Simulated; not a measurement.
## TePb2Se: elastic constants with PBEsol

TePb2Se:

```xyz
4
Lattice="2.2471 1.2974 7.3350 -2.2471 1.2974 7.3350 0.0000 -2.5947 7.3350" Properties=species:S:1:pos:R:3 pbc="T T T"
Pb    0.0000    0.0000    5.6179
Pb    0.0000    0.0000   16.3871
Te    0.0000    0.0000   11.0025
Se    0.0000    0.0000    0.0000
```

The cell comes from a database or a generator and needn't be the stable form of this composition.

```json
{"Program": "unnamed code", "Task": "elastic constants", "Functional": "PBEsol", "Potentials or basis": "built-in PAW", "Cutoff": "420 eV (not typed: the program's choice for these potentials)", "k mesh": "6 × 6 × 6", "Occupations": "fixed", "Spin": "no spin polarisation", "Atoms under strain": "relaxed"}
```

```json
{"Pressure": "-1.8 GPa", "Band gap on the k mesh": "0.52 eV, direct", "Voigt bulk modulus": "41 GPa"}
```

Levels at points of the mesh, in eV from the valence-band top:
| k point | band 26 | band 27 | band 28 | band 29 | band 30 | band 31 | band 32 | band 33 | band 34 | band 35 |
| --- | --- | --- | --- | --- | --- | --- | --- | --- | --- | --- |
| (0.00, 0.00, 0.00) | -1.66 | -1.43 | -0.77 | -0.77 | 0.00 | 0.58 | 1.53 | 1.53 | 4.34 | 4.34 |
| (0.00, 0.00, -0.50) | -3.10 | -2.45 | -1.94 | -1.85 | -1.85 | 3.03 | 3.06 | 3.43 | 3.65 | 3.96 |
| (0.00, -0.50, -0.50) | -2.85 | -2.79 | -1.02 | -0.97 | 0.00 | 0.52 | 1.54 | 1.56 | 3.54 | 5.36 |
| (-0.50, -0.50, -0.50) | -1.64 | -0.91 | -0.90 | -0.90 | -0.73 | 2.07 | 2.32 | 2.59 | 2.59 | 2.80 |

Elastic tensor in Voigt notation (GPa, in the Cartesian axes of the cell as first typed):
```
 74  19  30  16   0   0
 19  74  30 -16   0   0
 30  30  62   0   0   0
 16 -16   0  39   0   0
  0   0   0   0  39  16
  0   0   0   0  16  27
```

Wall time 4 min on 2 threads of Arm Neoverse V1, on a shared host, peak memory 0.72 GiB.

Caveat: spin-orbit coupling is left out, which as a rule narrows the gap of such compounds by several tenths of an eV; the PAW data sets come from PBE, with cores solved anew for the run's functional, which leaves a small shift of forces and pressure. A k mesh can miss the band edges.
